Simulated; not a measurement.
# CdGa2Te4: a trial structure relaxed

Aim: relax CdGa2Te4 from this start, structure reported for this formula (I-4, No. 82), and see where it ends.

Method: DFT PBE, scalar-relativistic, plane waves, PAW.

## (1) The starting structure

Symmetry: I-4, No. 82, tetragonal system. The conventional cell has a = 6.093 Å, b = 6.093 Å, c = 11.810 Å, α = 90.00°, β = 90.00°, γ = 90.00°. Around Cd (site symmetry -4) lie 4 Te at 2.79 Å. Ga (site symmetry -4) is surrounded by 4 Te at 2.59 Å. Ga (site symmetry -4) is surrounded by 4 Te at 2.58 Å. Te (site symmetry 1) is surrounded by 2 Ga at 2.58 to 2.59 Å and 1 Cd at 2.79 Å.

Structure file:

```
Cd Ga Te
1.0
    -3.04650    3.04650    5.90500
     3.04650   -3.04650    5.90500
     3.04650    3.04650   -5.90500
Cd Ga Te
1 2 4
Direct
  0.00000 0.00000 0.00000
  0.75000 0.25000 0.50000
  0.50000 0.50000 0.00000
  0.39500 0.40500 0.53000
  0.59500 0.12500 0.99000
  0.87500 0.86500 0.47000
  0.13500 0.60500 0.01000
```

## (2) Quick check of gap, pressure and forces

input.yaml

```yaml
crystal:
  lattice:
    - [-3.0465, 3.0465, 5.905]
    - [3.0465, -3.0465, 5.905]
    - [3.0465, 3.0465, -5.905]
  atoms:
    - { symbol: Cd, position: [0.0, 0.0, 0.0] }
    - { symbol: Ga, position: [0.75, 0.25, 0.5] }
    - { symbol: Ga, position: [0.5, 0.5, 0.0] }
    - { symbol: Te, position: [0.395, 0.405, 0.53] }
    - { symbol: Te, position: [0.595, 0.125, 0.99] }
    - { symbol: Te, position: [0.875, 0.865, 0.47] }
    - { symbol: Te, position: [0.135, 0.605, 0.01] }
basis:
  ecutwfc: 420
kpoints:
  mp_grid: { grid: [4, 4, 4] }
hamiltonian:
  xc: pbe
scf:
  occupations: { method: gaussian, width: 0.1 }
  lower_state_search: "off"
output:
  forces: true
  stress: true
  eigenvalues: true
```

On the command line:

```
dft run input.yaml --threads 1 --pin off --max-ram 2560MiB --backend cpu --events-out ev --progress --plain --runs-dir out
```

Output, shortened:

```text
[...]
SCF converged after 7 iterations
Free energy (F): -43742.705897 eV
[...]
E sigma→0 (E₀):  -43742.705897 eV
Fermi energy:    8.067883 eV
[...]
--- Forces (eV/Å), atoms counted from 1 ---
  atom   1  Cd     0.00000000    -0.00000000     0.00000000
  atom   2  Ga    -0.00000000    -0.00000000     0.00000000
  atom   3  Ga     0.00000000     0.00000000     0.00000000
  atom   4  Te     0.28598894    -0.52108485     0.32804811
  atom   5  Te    -0.52108485    -0.28598894    -0.32804811
  atom   6  Te    -0.28598894     0.52108485     0.32804811
  atom   7  Te     0.52108485     0.28598894    -0.32804811
[...]
--- Stress (GPa, compression-positive) ---
        4.530400      -0.000000      -0.000000
        0.000000       4.530400      -0.000000
       -0.000000      -0.000000       4.068644
  P = ⅓ Tr σ = 4.3765 GPa (43.765 kbar)
--- Band table (eV; the first three rows and the last of 14) ---
[...]
```

It took 15 s on 1 thread of Arm Neoverse V2, shared host; peak memory 0.51 GiB.

From the probe: pressure 4.4 GPa, largest force 0.68 eV/Å, gap on this mesh 1.36 eV. Stress or forces are large, so a loose relaxation on a coarse mesh comes first.

[end of part 1 of 4]
